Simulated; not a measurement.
# Zr3TiO8: further runs on a relaxed guess, part 2 of 3

The task, for Zr3TiO8: see whether it has a gap, which orbitals make up the states near it and how charge is shared, tighten the relaxation and compute its phonons.

DFT PBE, scalar-relativistic, plane waves, PAW. Earlier steps stand in the parts before.

## 3. A stricter relaxation, on the response runs' mesh and smearing

input.yaml reads:

```yaml
crystal:
  lattice:
    - [3.9987647171, -0.0007709379, -0.0155205411]
    - [0.009168843, 3.9974815568, -0.0134085932]
    - [0.0007611558, 0.0750026304, 10.4547671353]
  atoms:
    - { symbol: Zr, position: [0.2554322915, 0.2547651335, 1.0000520534] }
    - { symbol: Zr, position: [0.7590940551, 0.2516145371, 0.2606915503] }
    - { symbol: Zr, position: [0.2512618544, 0.7587377655, 0.7393132417] }
    - { symbol: Ti, position: [0.7114173264, 0.712276321, 0.500022307] }
    - { symbol: O, position: [0.2571540443, 0.2534565345, 0.2078294164] }
    - { symbol: O, position: [0.7517585537, 0.7512052051, 0.6881823017] }
    - { symbol: O, position: [0.7422778559, 0.257076615, 0.4669279607] }
    - { symbol: O, position: [0.2545606455, 0.7551552556, 0.9477721518] }
    - { symbol: O, position: [0.7514426243, 0.7520841728, 0.3117853446] }
    - { symbol: O, position: [0.2527490936, 0.2568480727, 0.7921164051] }
    - { symbol: O, position: [0.7558514638, 0.2538128437, 0.0522355871] }
    - { symbol: O, position: [0.2570001915, 0.7429675434, 0.5330716801] }
basis:
  ecutwfc: 420
kpoints:
  mp_grid: { grid: [6, 6, 4] }
hamiltonian:
  xc: pbe
scf:
  occupations: { method: fixed }
output:
  forces: true
  stress: true
  eigenvalues: true
relax:
  adjacent_minimum: "off"
  f_tol: 0.001
  max_steps: 60
  cell: { stress_tol: 0.01 }
```

Launch:

```console
> dft run input.yaml --threads 4 --pin off --max-ram 8192MiB --backend cpu --events-out ev --progress --plain --runs-dir out
```

What it wrote:

```text
Warning: RAYON_NUM_THREADS=4 ignored (pool sized by the plan → 4); use --threads N
Engine: dft, aarch64-unknown-linux-gnu
Pseudopotentials: kind: paw
Pseudopotential: Zr, paw, valence charge 12, recommended cutoff 420 eV (normal), Zr.paw
Pseudopotential: Ti, paw, valence charge 12, recommended cutoff 420 eV (normal), Ti.paw
Pseudopotential: O, paw, valence charge 6, recommended cutoff 420 eV (normal), O.paw
Functional definition: PBE
  parameter kappa = 0.804
  parameter beta = 0.06672455060314922
  exchange = pbe_x(kappa = kappa, mu = beta*pi^2/3)
  correlation = pbe_c(beta = beta)
Crystal: 12 atoms, lattice volume = 167.123 Å³
Basis set: ecut = 420 eV, 3275 PW (Γ), exchange–correlation on 54×54×144 points (8 copies of the dense FFT grid, shifted against one another)
Bands: 60, of which v1, the nominal top of the filled ones, is band 48 counted from 1 (47 counted from 0)
Symmetry: 1 space group operations
Space group: P1 (ITA 1), of the structure as read, at distance tolerance 5.5e-5 Å
k-points: 76 of 144 (time reversal used)
Non-local potential: Zr, projectors of the file, l = 0: 3, l = 1: 2, l = 2: 2, l = 3: 2
Non-local potential: Ti, projectors of the file, l = 0: 3, l = 1: 2, l = 2: 3, l = 3: 1
Non-local potential: O, projectors of the file, l = 0: 2, l = 1: 2, l = 2: 1
PAW form: soft (Blöchl's): semilocal exchange-correlation on the pseudo side does not see the compensation charge
PAW one-centre angular grid: Zr, 590 points (default); XC on 64 Gauss nodes
PAW one-centre angular grid: Ti, 590 points (default); XC on 64 Gauss nodes
PAW one-centre angular grid: O, 110 points (default); XC on 64 Gauss nodes
Initial density: superposition of atomic densities (neutral atoms: chi_scale 0, normalization atom), corrected by the library's trained network
Initial wavefunctions: pseudopotential atomic-orbital guess
Functional: x = pbe(κ = 0.804, μ = 0.2195149727645171), c = pbe(β = 0.06672455060314922)
SCF iter   1: F=—  HF=-19610.618136 eV  |F-HF|=—  |Δ(HF+E_count)|=         —  Δρ=2.83e-3  dr2=1.73e-2  ethr=1.77e-3  ⟨swp⟩=3.1  Hψ=15230  notcnv=0  defer=679
preconditioner: auto → Resta (q_TF=auto, 2.488 Å⁻¹)  ε∞=4.0  [insulator: Δε(μ)=2.832 eV  Ē_g=14.994 eV  n_scr=48 (ndim 8)  ℏωp=26.0 eV  f_vac=0.125  ε∞_Penn≈4.0]
SCF iter   2: F=—  HF=-19610.618116 eV  |F-HF|=—  |Δ(HF+E_count)|=   2.01e-5  Δρ=1.56e-3  dr2=3.48e-3  ethr=1.81e-5  ⟨swp⟩=2.0  Hψ=8964  notcnv=0  defer=752
SCF iter   3: F=—  HF=-19610.619304 eV  |F-HF|=—  |Δ(HF+E_count)|=   1.19e-3  Δρ=7.26e-4  dr2=9.81e-4  ethr=3.63e-6  ⟨swp⟩=2.0  Hψ=6522  notcnv=0  defer=760
SCF iter   4: F=—  HF=-19610.619435 eV  |F-HF|=—  |Δ(HF+E_count)|=   1.31e-4  Δρ=2.38e-4  dr2=1.01e-4  ethr=1.02e-6  ⟨swp⟩=2.0  Hψ=6211  notcnv=0  defer=749
SCF iter   5: F=—  HF=-19610.619498 eV  |F-HF|=—  |Δ(HF+E_count)|=   6.25e-5  Δρ=1.90e-4  dr2=6.90e-5  ethr=1.06e-7  ⟨swp⟩=2.0  Hψ=6583  notcnv=0  defer=562
SCF iter   6: F=—  HF=-19610.619667 eV  |F-HF|=—  |Δ(HF+E_count)|=   1.69e-4  Δρ=6.59e-5  dr2=6.19e-6  ethr=7.19e-8  ⟨swp⟩=2.1  Hψ=6843  notcnv=0  defer=395
SCF iter   7: F=—  HF=-19610.619672 eV  |F-HF|=—  |Δ(HF+E_count)|=   4.33e-6  Δρ=1.94e-5  dr2=6.81e-7  ethr=6.44e-9  ⟨swp⟩=2.0  Hψ=6099  notcnv=0  defer=395
SCF iter   8: F=—  HF=-19610.619673 eV  |F-HF|=—  |Δ(HF+E_count)|=   1.01e-6  Δρ=8.34e-6  dr2=1.11e-7  ethr=7.10e-10  ⟨swp⟩=2.0  Hψ=6278  notcnv=0  defer=394
SCF iter   9: F=-19610.619673 eV  HF=-19610.619673 eV  |F-HF|=1.48e-8  |Δ(HF+E_count)|=   7.33e-8  Δρ=5.13e-6  dr2=4.23e-8  ethr=1.04e-10  ⟨swp⟩=11.5  Hψ=20107  notcnv=0
SCF 1 converged in 9 iterations: F = -19610.619673 eV  dr2 = 4.23e-8
relax step   1: F+E_penalty+E_count = -19610.61967258 eV  Δ(F+E_penalty+E_count) = +0.000e0 eV  max|allowed force component| = 9.981e-3 eV/Å  Δτ_max = 0.0000 Å  P = -0.007 GPa  Ω = 167.123 Å³  (9 SCF iters, dr2 threshold 1.00e-7 eV, accepted)
Crystal: 12 atoms, lattice volume = 167.122 Å³
Initial density: handed on by an earlier stage of this run
Initial wavefunctions: those handed on with the density
iter 1 solved again at ethr=1.18e-8 eV; its pass at ethr=3.10e-3 eV (dr2=1.13e-5 eV) is discarded
SCF iter   1: F=—  HF=-19610.619503 eV  |F-HF|=—  |Δ(HF+E_count)|=         —  Δρ=1.21e-4  dr2=1.20e-5  ethr=1.18e-8  ⟨swp⟩=2.4  Hψ=16154  notcnv=0  defer=395
preconditioner: auto → Resta (q_TF=auto, 2.488 Å⁻¹)  ε∞=4.0  [insulator: Δε(μ)=2.827 eV  Ē_g=14.969 eV  n_scr=48 (ndim 8)  ℏωp=26.0 eV  f_vac=0.125  ε∞_Penn≈4.0]
SCF iter   2: F=—  HF=-19610.619673 eV  |F-HF|=—  |Δ(HF+E_count)|=   1.70e-4  Δρ=6.18e-5  dr2=3.09e-6  ethr=1.18e-8  ⟨swp⟩=2.0  Hψ=7793  notcnv=0  defer=395
SCF iter   3: F=—  HF=-19610.619674 eV  |F-HF|=—  |Δ(HF+E_count)|=   2.36e-7  Δρ=3.01e-5  dr2=1.31e-6  ethr=3.22e-9  ⟨swp⟩=2.0  Hψ=6780  notcnv=0  defer=395
SCF iter   4: F=—  HF=-19610.619673 eV  |F-HF|=—  |Δ(HF+E_count)|=   2.00e-7  Δρ=8.09e-6  dr2=1.18e-7  ethr=1.37e-9  ⟨swp⟩=2.0  Hψ=6313  notcnv=0  defer=395
SCF iter   5: F=—  HF=-19610.619673 eV  |F-HF|=—  |Δ(HF+E_count)|=  5.28e-10  Δρ=3.95e-6  dr2=2.74e-8  ethr=1.23e-10  ⟨swp⟩=2.0  Hψ=6133  notcnv=0  defer=395
SCF iter   6: F=-19610.619673 eV  HF=-19610.619673 eV  |F-HF|=1.43e-9  |Δ(HF+E_count)|=   1.00e-9  Δρ=1.31e-6  dr2=2.67e-9  ethr=6.49e-12  ⟨swp⟩=9.9  Hψ=24648  notcnv=0
SCF 2 converged in 6 iterations: F = -19610.619673 eV  dr2 = 2.67e-9
relax step   2: F+E_penalty+E_count = -19610.61967340 eV  Δ(F+E_penalty+E_count) = -8.144e-7 eV  max|allowed force component| = 1.292e-2 eV/Å  Δτ_max = 0.0016 Å  P = -0.000 GPa  Ω = 167.122 Å³  energy of the carried Pulay correction = +4.401e-6 eV  (6 SCF iters, dr2 threshold 6.23e-9 eV, rejected (line search))
Crystal: 12 atoms, lattice volume = 167.125 Å³
iter 1 solved again at ethr=6.78e-9 eV; its pass at ethr=3.10e-3 eV (dr2=6.51e-6 eV) is discarded
SCF iter   1: F=—  HF=-19610.619514 eV  |F-HF|=—  |Δ(HF+E_count)|=         —  Δρ=9.28e-5  dr2=6.99e-6  ethr=6.78e-9  ⟨swp⟩=2.4  Hψ=16205  notcnv=0  defer=395
preconditioner: auto → Resta (q_TF=auto, 2.487 Å⁻¹)  ε∞=4.0  [insulator: Δε(μ)=2.828 eV  Ē_g=14.969 eV  n_scr=48 (ndim 8)  ℏωp=26.0 eV  f_vac=0.125  ε∞_Penn≈4.0]
SCF iter   2: F=—  HF=-19610.619683 eV  |F-HF|=—  |Δ(HF+E_count)|=   1.70e-4  Δρ=4.69e-5  dr2=1.71e-6  ethr=6.78e-9  ⟨swp⟩=2.0  Hψ=7811  notcnv=0  defer=395
SCF iter   3: F=—  HF=-19610.619684 eV  |F-HF|=—  |Δ(HF+E_count)|=   1.69e-8  Δρ=2.22e-5  dr2=7.44e-7  ethr=1.78e-9  ⟨swp⟩=2.0  Hψ=7062  notcnv=0  defer=395
SCF iter   4: F=—  HF=-19610.619683 eV  |F-HF|=—  |Δ(HF+E_count)|=   1.17e-7  Δρ=6.09e-6  dr2=6.25e-8  ethr=7.75e-10  ⟨swp⟩=2.0  Hψ=6370  notcnv=0  defer=395
SCF iter   5: F=—  HF=-19610.619683 eV  |F-HF|=—  |Δ(HF+E_count)|=  4.29e-10  Δρ=2.68e-6  dr2=1.16e-8  ethr=6.51e-11  ⟨swp⟩=2.0  Hψ=5996  notcnv=0  defer=395
SCF iter   6: F=—  HF=-19610.619683 eV  |F-HF|=—  |Δ(HF+E_count)|=  7.89e-10  Δρ=1.01e-6  dr2=1.55e-9  ethr=1.21e-11  ⟨swp⟩=2.0  Hψ=6144  notcnv=0  defer=395
SCF iter   7: F=—  HF=-19610.619683 eV  |F-HF|=—  |Δ(HF+E_count)|=  6.15e-10  Δρ=3.50e-7  dr2=1.95e-10  ethr=1.61e-12  ⟨swp⟩=2.0  Hψ=6072  notcnv=0  defer=395
SCF iter   8: F=—  HF=-19610.619683 eV  |F-HF|=—  |Δ(HF+E_count)|=  2.26e-10  Δρ=1.54e-7  dr2=4.06e-11  ethr=1.00e-12  ⟨swp⟩=1.8  Hψ=4987  notcnv=0  defer=395
SCF iter   9: F=—  HF=-19610.619683 eV  |F-HF|=—  |Δ(HF+E_count)|=  2.91e-11  Δρ=7.75e-8  dr2=9.36e-12  ethr=1.00e-12  ⟨swp⟩=1.0  Hψ=4165  notcnv=0  defer=395
SCF iter  10: F=-19610.619683 eV  HF=-19610.619683 eV  |F-HF|=0.00e0  |Δ(HF+E_count)|=    0.00e0  Δρ=2.80e-8  dr2=1.22e-12  ethr=1.00e-12  ⟨swp⟩=12.0  Hψ=25734  notcnv=0
SCF 3 converged in 10 iterations: F = -19610.619683 eV  dr2 = 1.22e-12
relax step   3: F+E_penalty+E_count = -19610.61968339 eV  Δ(F+E_penalty+E_count) = -1.081e-5 eV  max|allowed force component| = 6.101e-3 eV/Å  Δτ_max = 0.0008 Å  P = -0.004 GPa  Ω = 167.125 Å³  energy of the carried Pulay correction = -5.464e-6 eV  (10 SCF iters, accepted)
[... 11 lines left out ...]
relax step   4: F+E_penalty+E_count = -19610.61969523 eV  Δ(F+E_penalty+E_count) = -1.184e-5 eV  max|allowed force component| = 2.035e-3 eV/Å  Δτ_max = 0.0016 Å  P = +0.002 GPa  Ω = 167.124 Å³  energy of the carried Pulay correction = -3.148e-6 eV  (7 SCF iters, dr2 threshold 2.33e-9 eV, accepted)
[... 11 lines left out ...]
relax step   5: F+E_penalty+E_count = -19610.61969133 eV  Δ(F+E_penalty+E_count) = +3.898e-6 eV  max|allowed force component| = 5.049e-4 eV/Å  Δτ_max = 0.0005 Å  P = -0.000 GPa  Ω = 167.126 Å³  energy of the carried Pulay correction = -7.736e-6 eV  (7 SCF iters, dr2 threshold 2.59e-10 eV, accepted)
[... 14 lines left out ...]
relax step   6: F+E_penalty+E_count = -19610.61967522 eV  Δ(F+E_penalty+E_count) = +1.611e-5 eV  max|allowed force component| = 5.049e-4 eV/Å  Δτ_max = 0.0000 Å  P = -0.000 GPa  Ω = 167.126 Å³  stress off target by 1.49e-2 GPa  SCF on the basis re-selected at this cell (its energy is not comparable with the rows above)  (10 SCF iters)
[... 10 lines left out ...]
relax step   7: F+E_penalty+E_count = -19610.61967255 eV  Δ(F+E_penalty+E_count) = +2.672e-6 eV  max|allowed force component| = 7.619e-4 eV/Å  Δτ_max = 0.0003 Å  P = -0.002 GPa  Ω = 167.126 Å³  energy of the carried Pulay correction = -4.242e-6 eV  (7 SCF iters, dr2 threshold 5.54e-10 eV, accepted)
iter 1 solved again at ethr=7.92e-9 eV; its pass at ethr=3.10e-3 eV (dr2=7.60e-6 eV) is discarded
SCF iter   1: F=—  HF=-19610.619526 eV  |F-HF|=—  |Δ(HF+E_count)|=         —  Δρ=1.76e-5  dr2=1.04e-7  ethr=7.92e-9  ⟨swp⟩=4.0  Hψ=28547  notcnv=0  defer=760
preconditioner: auto → Resta (q_TF=auto, 2.487 Å⁻¹)  ε∞=4.0  [insulator: Δε(μ)=2.830 eV  Ē_g=14.974 eV  n_scr=48 (ndim 8)  ℏωp=26.0 eV  f_vac=0.125  ε∞_Penn≈4.0]
SCF iter   2: F=—  HF=-19610.619701 eV  |F-HF|=—  |Δ(HF+E_count)|=   1.75e-4  Δρ=9.87e-6  dr2=6.41e-8  ethr=1.09e-10  ⟨swp⟩=3.0  Hψ=10738  notcnv=0  defer=760
SCF iter   3: F=—  HF=-19610.619701 eV  |F-HF|=—  |Δ(HF+E_count)|=   5.46e-7  Δρ=6.53e-6  dr2=1.13e-8  ethr=6.68e-11  ⟨swp⟩=2.0  Hψ=5734  notcnv=0  defer=760
SCF iter   4: F=—  HF=-19610.619702 eV  |F-HF|=—  |Δ(HF+E_count)|=   6.61e-7  Δρ=4.54e-6  dr2=5.50e-9  ethr=1.18e-11  ⟨swp⟩=1.2  Hψ=4193  notcnv=0  defer=760
SCF iter   5: F=—  HF=-19610.619702 eV  |F-HF|=—  |Δ(HF+E_count)|=   5.87e-7  Δρ=1.15e-6  dr2=1.12e-9  ethr=5.73e-12  ⟨swp⟩=2.0  Hψ=5919  notcnv=0  defer=760
SCF iter   6: F=—  HF=-19610.619702 eV  |F-HF|=—  |Δ(HF+E_count)|=   1.50e-8  Δρ=2.05e-7  dr2=2.57e-11  ethr=1.17e-12  ⟨swp⟩=2.0  Hψ=6195  notcnv=0  defer=760
SCF iter   7: F=—  HF=-19610.619702 eV  |F-HF|=—  |Δ(HF+E_count)|=  1.16e-10  Δρ=1.31e-7  dr2=1.32e-11  ethr=1.00e-12  ⟨swp⟩=1.0  Hψ=4173  notcnv=0  defer=760
SCF iter   8: F=-19610.619702 eV  HF=-19610.619702 eV  |F-HF|=0.00e0  |Δ(HF+E_count)|=  1.46e-11  Δρ=6.66e-8  dr2=3.45e-12  ethr=1.00e-12  ⟨swp⟩=11.5  Hψ=23568  notcnv=0
SCF 8 converged in 8 iterations: F = -19610.619702 eV  dr2 = 3.45e-12
relax step   8: F+E_penalty+E_count = -19610.61970237 eV  Δ(F+E_penalty+E_count) = -2.982e-5 eV  max|allowed force component| = 7.587e-4 eV/Å  Δτ_max = 0.0000 Å  P = -0.002 GPa  Ω = 167.126 Å³  stress off target by 7.96e-3 GPa  SCF on the basis re-selected at this cell (its energy is not comparable with the rows above)  (8 SCF iters)
basis re-selected at this cell: Δ(F+E_penalty+E_count) = -2.982e-5 eV, ΔP = +0.000 GPa vs the last step (what re-selecting the basis moved, of the pressure what is left beyond the Pulay correction that the steps carried, after the strain that the cell walked since its last selection, with what the two solves' SCF thresholds leave and, on support functions, any second-order correction that the steps lacked; it is no measure of the basis error at this ecutwfc). This SCF's stress stands 7.96e-3 GPa from its target on what of the cell is left free (relax.cell.stress_tol is 1.00e-2 GPa) and its largest allowed force component is 7.59e-4 eV/Å (relax.f_tol is 1.00e-3 eV/Å): within both
SCF converged after 8 iterations
Free energy (F): -19610.619702 eV
Harris-Foulkes:  -19610.619702 eV  (|F-HF|=0.00e0)
Internal energy: -19610.619702 eV  (E = F + TS)
E sigma→0 (E₀):  -19610.619702 eV
Fermi energy:    7.001049 eV
--- Per-component energies (eV) ---
  E_band       = -746.667384
  E_kinetic    = 2678.450797
  E_local      = -6928.116625  (includes V_loc(G=0)·N_el)
  E_nonlocal   = 612.709654
  E_hartree    = 2516.510462
  E_xc         = -1178.461285
  E_vxc        = -1454.925380  (∫ρ·V_xc dr)
  E_paw        = -11167.514299  (= ΣΔE_a)
  E_vpaw       = -687.826646  (= ΣTr[D̂ρ^β])
  E_aug_tail   = 0.019888  (compensation charges beyond the density's cutoff)
  E_ewald      = -6144.218294
  E_smearing   = -0.000000  (= −TS)
  E_closure    = -0.000000  (closes the sum)
  Σ components = -19610.619702   (vs F -19610.619702, Δ=0.00e0)
--- Forces (eV/Å), atoms counted from 1 ---
  atom   1  Zr     0.00001707     0.00002117    -0.00006349
  atom   2  Zr    -0.00007259     0.00005591    -0.00013296
  atom   3  Zr     0.00009238    -0.00004014     0.00021466
  atom   4  Ti     0.00031723     0.00032639     0.00003585
  atom   5  O      0.00007865    -0.00003708    -0.00022743
  atom   6  O     -0.00008831    -0.00004491    -0.00009836
  atom   7  O     -0.00007855    -0.00021715    -0.00004604
  atom   8  O     -0.00002934     0.00003104    -0.00075872
  atom   9  O     -0.00005818    -0.00011753     0.00009480
  atom  10  O      0.00002029     0.00008080     0.00022362
  atom  11  O      0.00000995     0.00001627     0.00074671
  atom  12  O     -0.00020828    -0.00007435     0.00001130
  max |Σ_I F_I| component: 3.87e-7 eV/Å
--- Stress (GPa, compression-positive) ---
        0.001214       0.000373      -0.000342
        0.000373       0.001022       0.000343
       -0.000342       0.000343      -0.007936
  P = ⅓ Tr σ = -0.0019 GPa (-0.019 kbar)
--- Band table (eV; the first three rows and the last of 76) ---
  k-point 0: bands = ["-49.2477", "-40.4366", "-40.4274", "-40.3647", "-25.5779", "-25.4791", "-25.4700", "-18.8942", "-18.6730", "-18.5656", "-18.5649", "-18.5463", "-18.5449", "-18.4225", "-18.4222", "-18.3731", "-10.0997", "-9.6608", "-9.6449", "-9.3981", "-9.3458", "-9.2012", "-9.1950", "-8.8275", "3.0802", "3.4247", "3.5490", "3.5822", "3.6411", "3.6875", "3.6887", "4.1064", "5.0853", "5.0896", "5.1954", "5.2514", "5.2548", "5.5084", "5.7401", "5.9221", "5.9496", "5.9808", "6.2184", "6.2236", "6.2842", "6.3706", "6.5476", "6.6464", "9.8306", "10.6940", "10.6965", "10.9672", "11.0160", "11.4152", "11.8921", "12.1506", "12.6825", "13.0181", "13.0247", "13.1704"]
  k-point 1: bands = ["-49.2477", "-40.4366", "-40.4273", "-40.3647", "-25.5779", "-25.4791", "-25.4700", "-18.8976", "-18.6663", "-18.5656", "-18.5651", "-18.5463", "-18.5447", "-18.4226", "-18.4222", "-18.3763", "-10.0707", "-9.7767", "-9.5541", "-9.3991", "-9.3736", "-9.2175", "-9.1412", "-8.8401", "3.1261", "3.3628", "3.5720", "3.6033", "3.6473", "3.6921", "3.7054", "3.9967", "5.0741", "5.0956", "5.2355", "5.2555", "5.2955", "5.5371", "5.7368", "5.8627", "5.9768", "6.0034", "6.1410", "6.1666", "6.3636", "6.4233", "6.5243", "6.6299", "9.8320", "10.6510", "10.7363", "10.9049", "11.0904", "11.3961", "11.8914", "12.1925", "12.7689", "13.0172", "13.0218", "13.1714"]
  k-point 2: bands = ["-49.2477", "-40.4367", "-40.4272", "-40.3647", "-25.5779", "-25.4791", "-25.4700", "-18.9009", "-18.6595", "-18.5657", "-18.5654", "-18.5462", "-18.5445", "-18.4226", "-18.4222", "-18.3797", "-10.0276", "-9.8549", "-9.5089", "-9.4154", "-9.3861", "-9.2221", "-9.1029", "-8.8550", "3.2260", "3.2550", "3.5739", "3.6072", "3.6948", "3.7159", "3.7552", "3.8307", "5.0688", "5.0908", "5.2410", "5.2533", "5.3796", "5.5906", "5.7426", "5.7642", "6.0257", "6.0504", "6.0718", "6.0954", "6.4510", "6.4625", "6.4714", "6.6076", "9.8334", "10.6299", "10.7600", "10.8646", "11.1417", "11.3723", "11.8919", "12.2169", "12.9404", "13.0156", "13.0184", "13.1756"]
  k-point 75: bands = ["-49.2460", "-40.4167", "-40.4167", "-40.3636", "-25.5787", "-25.5181", "-25.5122", "-18.9780", "-18.8956", "-18.8955", "-18.8547", "-18.8373", "-18.7869", "-18.4682", "-18.4672", "-18.3647", "-8.9710", "-8.8566", "-8.8498", "-8.7033", "-8.6518", "-8.3906", "-8.3864", "-8.3150", "2.9276", "2.9765", "3.1255", "3.1806", "3.2738", "3.3509", "3.3940", "3.4418", "3.4509", "3.4667", "3.7132", "3.8060", "4.2137", "4.4521", "4.4560", "4.5114", "5.2217", "5.6267", "5.6521", "5.6538", "6.3001", "6.3602", "6.3997", "6.9193", "10.6492", "10.7239", "11.2646", "11.6880", "11.8412", "11.9050", "11.9073", "11.9679", "12.3264", "13.5249", "13.8166", "13.9029"]
--- Relaxed structure (6 steps of the walk, 5 accepted, 2 SCFs on fresh bases) ---
  F+E_penalty+E_count = -19610.61970237 eV   max|allowed force component| = 7.587e-4 eV/Å   (the final SCF, on the basis selected at the relaxed cell)
  cell:  # Å, volume = 167.1260 Å³
    - [3.998135201550286, -0.0007304263909878153, -0.015665521296134053]
    - [0.00920921873327952, 3.9981314201462173, -0.013225868124983095]
    - [0.0003832625740032241, 0.07549395103630262, 10.454876023439185]
  atoms:
    - { symbol: Zr, position: [0.25503915813956635, 0.25500315710280774, 1.0000003018355632] }
    - { symbol: Zr, position: [0.7588610796219238, 0.25155023534055104, 0.26065781004058314] }
    - { symbol: Zr, position: [0.2515136411138304, 0.7588442428792258, 0.7393416759044208] }
    - { symbol: Ti, position: [0.711898666541654, 0.7119148129481387, 0.4999997677685386] }
    - { symbol: O, position: [0.2569138135718651, 0.25324186484106703, 0.20783043354614406] }
    - { symbol: O, position: [0.7520007393934472, 0.7512234846417787, 0.6882234226352738] }
    - { symbol: O, position: [0.742782180227866, 0.25721042535737354, 0.4669126474250534] }
    - { symbol: O, position: [0.253937496555947, 0.7554241688075769, 0.9477661532467779] }
    - { symbol: O, position: [0.7512350275226862, 0.752035016621285, 0.31177653293313196] }
    - { symbol: O, position: [0.2531677792604793, 0.25689326124337275, 0.7921697286087924] }
    - { symbol: O, position: [0.7554591834372394, 0.253863394767466, 0.052234276501024836] }
    - { symbol: O, position: [0.2571912346134958, 0.7427959353493594, 0.5330872494546969] }
```

Wall time 3.1 min (4 threads of Arm Neoverse V2, shared host); peak memory 0.88 GiB.

The steps of the relaxation:

```
step  E - E(step 1) (eV/cell)  largest force component (eV/Å)  pressure (GPa)  volume (Å³)
   1                   0.0000                          0.0100           -0.01       167.12
   2                   0.0000                          0.0129            0.00       167.12
   3                   0.0000                          0.0061            0.00       167.12
   4                   0.0000                          0.0020            0.00       167.12
   5                   0.0000                          0.0005            0.00       167.13
   6                   0.0000                          0.0005            0.00       167.13
   7                   0.0000                          0.0008            0.00       167.13
   8                   0.0000                          0.0008            0.00       167.13
```

Step 1 is the start. Steps 6, 8 each repeat the geometry before them on a plane-wave basis chosen anew, so the energy can jump there without any move. Step 2 was tried and not accepted.

Lengths and angles in the start's conventional setting:

|  | before | after | change |
| --- | --- | --- | --- |
| a (Å) | 5.648 | 5.648 | 0.0 % |
| b (Å) | 5.660 | 5.660 | 0.0 % |
| c (Å) | 10.455 | 10.455 | 0.0 % |
| γ (°) | 89.98 | 90.00 | 0.0 % |
| volume (Å³/atom) | 13.93 | 13.93 | 0.0 % |
| shortest distance (Å) | 1.855 | 1.856 | +0.1 % |
| space group (0.01 Å) | C2 | C2 | same |

(Continued in part 3 of 3.)
